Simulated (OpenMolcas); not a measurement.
# Ir⁶⁺ among point charges: CASSCF and CASPT2 levels and susceptibility

Aim: the splitting of the states of Ir⁶⁺ in the field of 2 point charges, its lowest levels with spin-orbit coupling and its magnetic susceptibility.

The numbers are computed with OpenMolcas 26.06 (state-averaged CASSCF and CASPT2, spin-orbit coupling by RASSI with atomic mean-field integrals), except any that are marked as measured or tabulated.

### Step 1. The atom as given

* Species: Ir⁶⁺ (iridium, Z = 77, 71 electrons)
* Basis: ANO-RCC-VTZP [8s7p5d3f1g], 84 functions
* Scalar Hamiltonian: DKH2, point nucleus
* Inactive shells: 1s 2s 2p 3s 3p 3d 4s 4p 4d 4f 5s 5p
* Active space: 3 electrons in 5 orbitals (5d)
* Some configurations of this space: 5d3
* Orbitals: optimised for each spin and parity, averaged over all roots

Outer shells as boxes (Hund's rule):

5d3
```
5d [↑ ][↑ ][↑ ][  ][  ]
```

The ion sits among 2 point charges of -1 e arranged as a linear pair (D∞h), 2.25 Å from the ion.

Each step is its own input file, run in one work folder so that later steps find the files of earlier ones. Labels, J, g values, rates, χT and fits are worked out afterwards by a script from the matrices that RASSI stores. The input lists half of the charges; inversion (Group=XYZ) makes the rest.

### Step 2. Basis and integrals

The input, a.inp:

```
&GATEWAY
Coord
1

Ir 0.0 0.0 0.0
Basis=ANO-RCC-VTZP
Group=XYZ
NoMove
AngMom=0.0 0.0 0.0
AMFI
XField
1 Angstrom 0
0.000000 0.000000 2.250000 -1.000000
&SEWARD
```

Command:

```sh
OMP_NUM_THREADS=1 MOLCAS_MEM=1689 MOLCAS_PROJECT=a pymolcas a.inp > a.log
```

Standard output:

```text
Basis set label: IR.ANO-RCC...8S7P5D3F1G.

      Electronic valence basis set:
      ------------------
      Associated Effective Charge  77.000000 au
      Associated Actual Charge     77.000000 au
      Nuclear Model: Point charge

      Shell  nPrim  nBasis  Cartesian Spherical Contaminant
         s      24       8        X
         p      21       7        X
         d      15       5                 X
         f      11       3                 X
         g       4       1                 X
                  Relativistic Douglas-Kroll-Hess integrals:
                    - DKH order of Hamiltonian: 2
                    - DKH order of Properties : 0
                  Atomic mean-field integrals
```

### Step 3. Reference wave functions, quartets of even parity, 10 roots

The input, a.inp:

```
&RASSCF
FileOrb=start.orb
Symmetry=1
Spin=4
nActEl=3 0 0
Inactive=15 19
Ras2=5 0
CIRoot=10 10 1
SDav=10
CIMx=300
Iter=120 100
PrWF=0.3
OrbListing=Nothing
MaxOrb=0
>>> COPY $Project.JobIph JOB001
```

Command:

```sh
OMP_NUM_THREADS=1 MOLCAS_MEM=1689 MOLCAS_PROJECT=a pymolcas a.inp > a.log
```

start.orb holds the contracted functions of the basis, ordered by shell, or the orbitals of the step before.

Standard output, shortened:

```text
[...]
      Number of active orbitals                  5
[...]
      Spin quantum number                      1.5
[...]
      Active orbitals                            5   0
[...]
      Number of CSFs                            10
      Number of root(s) required                10
[...]
      Convergence after  8 iterations
[...]
      Natural orbitals and occupation numbers for root  1
      sym 1:   0.181783   0.818217   1.000000   0.181783   0.818217
      Natural orbitals and occupation numbers for root  2
      sym 1:   1.000000   0.181783   0.181783   0.818217   0.818217
      Natural orbitals and occupation numbers for root  3
      sym 1:   0.916955   0.083045   1.000000   0.083045   0.916955
::    RASSCF root number  1 Total energy: -17805.33630597
::    RASSCF root number  2 Total energy: -17805.33630597
::    RASSCF root number  3 Total energy: -17805.33471938
[...]
::    RASSCF root number  7 Total energy: -17805.31951895
::    RASSCF root number  8 Total energy: -17805.26846948
::    RASSCF root number  9 Total energy: -17805.26846948
::    RASSCF root number 10 Total energy: -17805.23909931
```

### Step 4. Reference wave functions, doublets of even parity, 40 roots

The input, a.inp:

```
&RASSCF
FileOrb=start.orb
Symmetry=1
Spin=2
nActEl=3 0 0
Inactive=15 19
Ras2=5 0
CIRoot=40 40 1
SDav=40
CIMx=300
Iter=120 100
PrWF=0.3
OrbListing=Nothing
MaxOrb=0
>>> COPY $Project.JobIph JOB002
```

Standard output, shortened:

```text
[...]
      Number of active orbitals                  5
[...]
      Spin quantum number                      0.5
[...]
      Active orbitals                            5   0
[...]
      Number of CSFs                            40
      Number of root(s) required                40
[...]
      Convergence after  7 iterations
[...]
      Natural orbitals and occupation numbers for root  1
      sym 1:   0.789046   0.421908   0.789046   0.421908   0.578092
      Natural orbitals and occupation numbers for root  2
      sym 1:   0.789046   0.421908   0.789046   0.421908   0.578092
      Natural orbitals and occupation numbers for root  3
      sym 1:   0.798833   0.500000   0.798833   0.500000   0.402334
::    RASSCF root number  1 Total energy: -17805.26082373
::    RASSCF root number  2 Total energy: -17805.26082373
::    RASSCF root number  3 Total energy: -17805.26073985
[...]
::    RASSCF root number 27 Total energy: -17805.21457535
::    RASSCF root number 28 Total energy: -17805.21457535
::    RASSCF root number 29 Total energy: -17805.16980922
::    RASSCF root number 30 Total energy: -17805.16980922
```

### Step 5. State interaction with spin-orbit coupling

The input, a.inp:

```
&RASSI
NrOfJobIphs=2 10 40
1 2 3 4 5 6 7 8 9 10
1 2 3 4 5 6 7 8 9 10 11 12 13 14 15 16 17 18 19 20 21 22 23 24 25 26 27
28 29 30 31 32 33 34 35 36 37 38 39 40
IphNames
JOB001
JOB002
EJob
SpinOrbit
DIPRint=1.0
SOCoupling=1000.0
Subsets=2
Property=9
'ANGMOM' 1 'ANGMOM' 2 'ANGMOM' 3 'MLTPL  1' 1 'MLTPL  1' 2 'MLTPL  1' 3
'AMFI' 1 'AMFI' 2 'AMFI' 3
SOProperty=3
'ANGMOM' 1 'ANGMOM' 2 'ANGMOM' 3
```

Command:

```sh
OMP_NUM_THREADS=1 MOLCAS_MEM=1689 MOLCAS_PROJECT=a pymolcas a.inp > a.log
```

Standard output, shortened:

```text
SPIN-FREE ENERGIES:
  (Shifted by EMIN (a.u.) =     -17805.3363059684)
 SF State       Relative EMIN(au)   Rel lowest level(eV)    D:o, cm**(-1)      L_eff
     1             0.0000000000        0.0000000000              0.0000         2.9
     2             0.0000000000        0.0000000000              0.0000         2.9
     3             0.0015865879        0.0431732558            348.2158         3.0
     4             0.0050653394        0.1378349080           1111.7135         3.0
     5             0.0050653394        0.1378349080           1111.7135         3.0
     6             0.0167870180        0.4567980298           3684.3246         3.0
     7             0.0167870180        0.4567980298           3684.3246         3.0
     8             0.0678364857        1.8459248130          14888.3877         1.2
     9             0.0678364857        1.8459248130          14888.3877         1.2
    11             0.0754822415        2.0539764277          16566.4371         4.0
[...]
Eigenvalues of complex Hamiltonian:
   -----------------------------------
  (Shifted by EMIN (a.u.) =     -17805.3363059684)
 SO State       Relative EMIN(au)   Rel lowest level(eV)    D:o, cm**(-1)     J-value
     1            -0.0746691263        0.0000000000              0.0000         1.4
     2            -0.0746691263        0.0000000000              0.0000         1.4
     3            -0.0637916381        0.2959915336           2387.3327         0.9
     4            -0.0637916381        0.2959915336           2387.3327         0.9
     5            -0.0369358288        1.0267753349           8281.5016         2.4
     6            -0.0369358288        1.0267753349           8281.5016         2.4
     7            -0.0340402859        1.1055670703           8916.9998         2.1
     8            -0.0340402859        1.1055670703           8916.9998         2.1
     9            -0.0297230670        1.2230445802           9864.5198         1.3
    10            -0.0297230670        1.2230445802           9864.5198         1.3
    11            -0.0094410804        1.7749455512          14315.9013         3.2
[...]
```

Time for these steps: 9.8 s (1 thread of Arm Neoverse V2, shared host).

States without spin-orbit coupling:

```
 state  degeneracy  E (cm-1)  free-ion L (%)
   4Pi           2         0          F (94)
4Sigma           1       348          F (97)
4Delta           2      1112         F (100)
  4Phi           2      3684         F (100)
   4Pi           2     14888          P (94)
2Gamma           2     16566          G (97)
  2Phi           2     16585          G (88)
2Delta           2     16994          G (90)
    2H           2     17542         H (100)
   2Pi           2     17601          G (91)
2Sigma           1     18059          G (99)
   2Pi           2     19823          P (52)
2Gamma           2     20989          H (97)
4Sigma           1     21334          P (97)
2Sigma           1     21899          P (99)
2Delta           2     23390          D (46)
  2Phi           2     23434          H (90)
2Sigma           1     23448         D (100)
   2Pi           2     24680          H (80)
2Sigma           1     24778          H (93)
2Delta           2     25781          H (50)
   2Pi           2     26717          D (54)
  2Phi           2     36542          F (96)
2Delta           2     38025          F (81)
```

With spin-orbit coupling:

```json
{"E (cm-1)": "0.0", "Degeneracy": "2", "2S+1": "4", "g": "0.49 0.95 0.95"}
{"E (cm-1)": "2387", "Degeneracy": "2", "2S+1": "4", "g": "0.00 0.00 1.85"}
{"E (cm-1)": "8282", "Degeneracy": "2", "2S+1": "4", "g": "1.39 2.87 2.87"}
{"E (cm-1)": "8917", "Degeneracy": "2", "2S+1": "4", "g": "0.00 0.00 3.23"}
{"E (cm-1)": "9865", "Degeneracy": "2", "2S+1": "4", "g": "0.00 0.00 5.72"}
{"E (cm-1)": "14316", "Degeneracy": "2", "2S+1": "4", "g": "0.91 4.23 4.23"}
{"E (cm-1)": "15301", "Degeneracy": "2", "2S+1": "4", "g": "0.00 0.00 3.46"}
{"E (cm-1)": "15541", "Degeneracy": "2", "2S+1": "4", "g": "0.00 0.00 6.10"}
{"E (cm-1)": "15968", "Degeneracy": "2", "2S+1": "4", "g": "0.00 0.00 8.73"}
{"E (cm-1)": "19285", "Degeneracy": "2", "2S+1": "4", "g": "1.31 5.50 5.50"}
{"E (cm-1)": "19297", "Degeneracy": "2", "2S+1": "4", "g": "0.00 0.00 3.40"}
{"E (cm-1)": "19506", "Degeneracy": "2", "2S+1": "2", "g": "0.00 0.00 10.25"}
{"E (cm-1)": "19794", "Degeneracy": "2", "2S+1": "4", "g": "0.00 0.00 5.47"}
{"E (cm-1)": "19991", "Degeneracy": "2", "2S+1": "4", "g": "0.00 0.00 7.87"}
{"E (cm-1)": "20094", "Degeneracy": "2", "2S+1": "4", "g": "1.70 2.56 2.56"}
{"E (cm-1)": "22198", "Degeneracy": "2", "2S+1": "4", "g": "0.00 0.00 3.87"}
{"E (cm-1)": "23466", "Degeneracy": "2", "2S+1": "4", "g": "1.57 2.33 2.33"}
{"E (cm-1)": "28843", "Degeneracy": "2", "2S+1": "2", "g": "0.00 0.00 5.69"}
{"E (cm-1)": "28978", "Degeneracy": "2", "2S+1": "2", "g": "0.00 0.00 7.41"}
{"E (cm-1)": "29661", "Degeneracy": "2", "2S+1": "2", "g": "0.00 0.00 9.97"}
{"E (cm-1)": "29882", "Degeneracy": "2", "2S+1": "2", "g": "0.00 0.00 3.48"}
{"E (cm-1)": "30646", "Degeneracy": "2", "2S+1": "2", "g": "1.07 3.29 3.29"}
{"E (cm-1)": "31510", "Degeneracy": "2", "2S+1": "2", "g": "0.00 0.00 6.93"}
{"E (cm-1)": "31529", "Degeneracy": "2", "2S+1": "4", "g": "0.00 0.00 6.95"}
```

The table of states holds 24 of 29 computed; the rest, higher up, is left out. Principal g values are given for doublets only; a zero marks a field direction without first-order Zeeman splitting.

Powder χT (cm³ K/mol): 0.06 at 2 K, 0.06 at 5 K, 0.06 at 10 K, 0.07 at 20 K, 0.07 at 50 K, 0.07 at 100 K, 0.07 at 150 K, 0.08 at 200 K, 0.08 at 250 K, 0.08 at 300 K.

Orbitals of the lowest block (energies include the constant potential of the surroundings):

```
shell     space  energy (hartree)  mean occupation  ⟨r²⟩ (bohr²)
   1s  inactive        -2808.8335            2.000      0.000388
   2s  inactive         -499.2897            2.000       0.00633
   2p  inactive         -436.1575            6.000       0.00529
   3s  inactive         -121.1821            2.000        0.0413
   3p  inactive         -102.2770            6.000        0.0421
   3d  inactive          -80.4579           10.000        0.0352
   4s  inactive          -29.1480            2.000         0.203
   4p  inactive          -22.8004            6.000         0.229
   4d  inactive          -14.6474           10.000         0.264
   4f  inactive           -5.5852           14.000         0.337
   5s  inactive           -6.6983            2.000          1.06
   5p  inactive           -4.8580            6.000          1.35
   5d      RAS2                              3.000          2.20
```

### Step 6. CASPT2: IPEA 0.25, imaginary shift 0.1 (closed shells correlated: 5s 5p)

The input, a.inp:

```
>>> COPY JOB001 $Project.JobIph
&CASPT2
Multistate=10 1 2 3 4 5 6 7 8 9 10
NoMult
Frozen=14 16
IPEA=0.25
Imaginary=0.1
MaxIter=60
WThr=0.0 0.3 0.05
PrWF=0.5
NoMix
>>> COPY JOB002 $Project.JobIph
&CASPT2
Multistate=40 1 2 3 4 5 6 7 8 9 10 11 12 13 14 15 16 17 18 19 20 21 22
23 24 25 26 27 28 29 30 31 32 33 34 35 36 37 38 39 40
NoMult
Frozen=14 16
IPEA=0.25
Imaginary=0.1
MaxIter=60
WThr=0.0 0.3 0.05
PrWF=0.5
NoMix
```

Standard output:

```text
Orbital specifications:
      -----------------------

      Symmetry species                           1   2
                                                ag  au
      Frozen orbitals                           14  16
      Inactive orbitals                          1   3
      Active orbitals                            5   0
      Secondary orbitals                        22  23
      Deleted orbitals                           0   0
      Number of basis functions                 42  42
Type of calculation                        SS-CASPT2
      Fock operator                              state-specific
      IPEA shift                                 0.25
      Real shift                                 0.00
      Imaginary shift                            0.10
      The input orbitals will be transformed to quasi-canonical
Reference energy:      -17805.3363059684
      E2 (Non-variational):      -0.2336906261
      Shift correction:          -0.0000574059
      E2 (Variational):          -0.2337480321
      Total energy:          -17805.5700540005
      Residual norm:              0.0000005252
      Reference weight:           0.96662
      Contributions to the CASPT2 correlation energy
      Active & Virtual Only:         -0.0150313168
      One Inactive Excited:          -0.1088398676
      Two Inactive Excited:          -0.1098194418
Reference energy:      -17805.3363059684
      E2 (Non-variational):      -0.2336906234
      Shift correction:          -0.0000574059
      E2 (Variational):          -0.2337480293
      Total energy:          -17805.5700539977
      Residual norm:              0.0000005252
      Reference weight:           0.96662
      Contributions to the CASPT2 correlation energy
      Active & Virtual Only:         -0.0150313143
      One Inactive Excited:          -0.1088398669
      Two Inactive Excited:          -0.1098194422
::    CASPT2 Root  1     Total energy: -17805.57005400
::    CASPT2 Root  2     Total energy: -17805.57005400
::    CASPT2 Root  3     Total energy: -17805.56741082
::    CASPT2 Root  4     Total energy: -17805.56282712
::    CASPT2 Root  5     Total energy: -17805.56282629
::    CASPT2 Root  6     Total energy: -17805.55363170
::    CASPT2 Root  7     Total energy: -17805.55363169
::    CASPT2 Root  8     Total energy: -17805.51171667
::    CASPT2 Root  9     Total energy: -17805.51171666
::    CASPT2 Root 10     Total energy: -17805.48113987
Orbital specifications:
      -----------------------

      Symmetry species                           1   2
                                                ag  au
      Frozen orbitals                           14  16
      Inactive orbitals                          1   3
      Active orbitals                            5   0
      Secondary orbitals                        22  23
      Deleted orbitals                           0   0
      Number of basis functions                 42  42
Type of calculation                        SS-CASPT2
      Fock operator                              state-specific
      IPEA shift                                 0.25
      Real shift                                 0.00
      Imaginary shift                            0.10
      The input orbitals will be transformed to quasi-canonical
Reference energy:      -17805.2608237270
      E2 (Non-variational):      -0.2437114306
      Shift correction:          -0.0000869943
      E2 (Variational):          -0.2437984249
      Total energy:          -17805.5046221519
      Residual norm:              0.0000007066
      Reference weight:           0.96295
      Contributions to the CASPT2 correlation energy
      Active & Virtual Only:         -0.0220235043
      One Inactive Excited:          -0.1109779192
      Two Inactive Excited:          -0.1107100072
Reference energy:      -17805.2608237270
      E2 (Non-variational):      -0.2436171095
      Shift correction:          -0.0000872118
      E2 (Variational):          -0.2437043213
      Total energy:          -17805.5045280483
      Residual norm:              0.0000007126
      Reference weight:           0.96297
      Contributions to the CASPT2 correlation energy
      Active & Virtual Only:         -0.0220274076
      One Inactive Excited:          -0.1109890375
      Two Inactive Excited:          -0.1106006644
::    CASPT2 Root  1     Total energy: -17805.50462215
::    CASPT2 Root  2     Total energy: -17805.50452805
::    CASPT2 Root  3     Total energy: -17805.50460617
::    CASPT2 Root  4     Total energy: -17805.50461483
::    CASPT2 Root  5     Total energy: -17805.50168439
::    CASPT2 Root  6     Total energy: -17805.50167513
::    CASPT2 Root  7     Total energy: -17805.49878157
::    CASPT2 Root  8     Total energy: -17805.49878086
::    CASPT2 Root  9     Total energy: -17805.49968733
::    CASPT2 Root 10     Total energy: -17805.49968733
::    CASPT2 Root 11     Total energy: -17805.49741340
::    CASPT2 Root 12     Total energy: -17805.49523263
::    CASPT2 Root 13     Total energy: -17805.49523262
::    CASPT2 Root 14     Total energy: -17805.48454309
::    CASPT2 Root 15     Total energy: -17805.48457072
::    CASPT2 Root 16     Total energy: -17805.49026444
::    CASPT2 Root 17     Total energy: -17805.47652964
::    CASPT2 Root 18     Total energy: -17805.47652959
::    CASPT2 Root 19     Total energy: -17805.47322746
::    CASPT2 Root 20     Total energy: -17805.47321228
::    CASPT2 Root 21     Total energy: -17805.47879292
::    CASPT2 Root 22     Total energy: -17805.46850379
::    CASPT2 Root 23     Total energy: -17805.46850378
::    CASPT2 Root 24     Total energy: -17805.46808484
::    CASPT2 Root 25     Total energy: -17805.46360441
::    CASPT2 Root 26     Total energy: -17805.46357471
::    CASPT2 Root 27     Total energy: -17805.46389918
::    CASPT2 Root 28     Total energy: -17805.46389917
::    CASPT2 Root 29     Total energy: -17805.42487408
::    CASPT2 Root 30     Total energy: -17805.42485287
```

Time for this run: 7 s (1 thread of Arm Neoverse V2, shared host).

SS-CASPT2: lowest energy less the reference's lowest, -0.2337 hartree; reference weights 0.956 to 0.967.

States without spin-orbit coupling:

```
 state  degeneracy  E (cm-1)  free-ion L (%)
   4Pi           2         0          F (94)
4Sigma           1       580          F (97)
4Delta           2      1586         F (100)
  4Phi           2      3604         F (100)
   4Pi           2     12804          P (94)
  2Phi           2     14363          G (88)
2Gamma           2     14371          G (97)
2Delta           2     15006          G (90)
   2Pi           2     15444          G (91)
    2H           2     15643         H (100)
2Sigma           1     15943          G (99)
   2Pi           2     16421          P (52)
2Sigma           1     17512          P (99)
2Gamma           2     18764          H (97)
4Sigma           1     19514          P (97)
2Sigma           1     20029         D (100)
2Delta           2     20526          D (46)
  2Phi           2     21253          H (90)
   2Pi           2     22288          H (80)
2Sigma           1     22380          H (93)
   2Pi           2     23298          D (54)
2Delta           2     23366          H (50)
  2Phi           2     31866          F (96)
2Delta           2     33379          F (81)
```

With spin-orbit coupling:

```csv
E (cm-1),Degeneracy,2S+1,g
0,2,4,0.54 1.01 1.01
2580,2,4,0.00 0.00 1.82
8850,2,4,1.54 2.75 2.75
9280,2,4,0.00 0.00 3.33
10460,2,4,0.00 0.00 5.71
14560,2,4,0.79 3.81 3.81
15620,2,4,0.00 0.00 6.07
15680,2,4,0.00 0.00 3.52
16110,2,4,0.00 0.00 8.54
18140,2,4,1.83 3.00 3.00
18670,2,2,0.00 0.00 10.03
19000,2,4,0.00 0.00 3.33
19200,2,4,1.16 5.55 5.55
19460,2,2,0.00 0.00 7.69
19670,2,4,0.00 0.00 5.33
20640,2,4,0.00 0.00 3.67
21620,2,4,1.41 2.34 2.34
27730,2,2,0.00 0.00 5.78
28060,2,2,0.00 0.00 7.47
28750,2,2,0.00 0.00 3.53
29240,2,4,0.00 0.00 10.11
29330,2,2,1.05 3.41 3.41
29850,2,4,0.00 0.00 7.10
30700,2,2,0.00 0.00 7.18
```

Powder χT (cm³ K/mol): 0.07 at 2 K, 0.07 at 5 K, 0.07 at 10 K, 0.07 at 20 K, 0.08 at 50 K, 0.08 at 100 K, 0.08 at 150 K, 0.09 at 200 K, 0.09 at 250 K, 0.09 at 300 K.

### Step 7. The methods side by side

A. CASSCF
B. SS-CASPT2, IPEA 0.25, imaginary shift 0.1 (closed shells correlated: 5s 5p)

```
method  ground state  first state of that spin (cm-1)  first gap with spin-orbit (cm-1)  χT at 300 K
     A           4Pi                     4Sigma 348.2                            2387.3         0.08
     B           4Pi                     4Sigma 580.1                            2582.6         0.09
```

### Step 8. Results

| quantity | value |
| --- | --- |
| method | SS-CASPT2, IPEA 0.25, imaginary shift 0.1 (closed shells correlated: 5s 5p) |
| spin-free ground state | 4Pi, 2-fold in its orbital part |
| first state of the same spin within the active space | 4Sigma at 580 cm⁻¹ |
| lowest level | 2-fold, g = 0.54, 1.01, 1.01 |
| next level | 2582.6 cm⁻¹ |
| χT at 300 K | 0.09 cm³ K/mol |
| effective moment at 300 K | 0.86 μB |

Cost by method:

| method | time of its own steps | time with the reference |
| --- | --- | --- |
| A. CASSCF | 9.8 s | 9.8 s |
| B. SS-CASPT2, IPEA 0.25, imaginary shift 0.1, +5s 5p | 7 s | 17 s |

Times are of one thread on a shared host.

**Reading.** The spin-free ground state (4Pi) comes to 94 % from free-ion F terms and keeps the highest spin of the shell. χT at 300 K is 0.09, against 1.88 cm³ K/mol for the spin alone, so spin-orbit coupling lowers it. CASPT2 does not keep the components of a term degenerate, and the means are used. The field of point charges can differ much from that of real complexes. This is an electrostatic model: the charges have no orbitals.
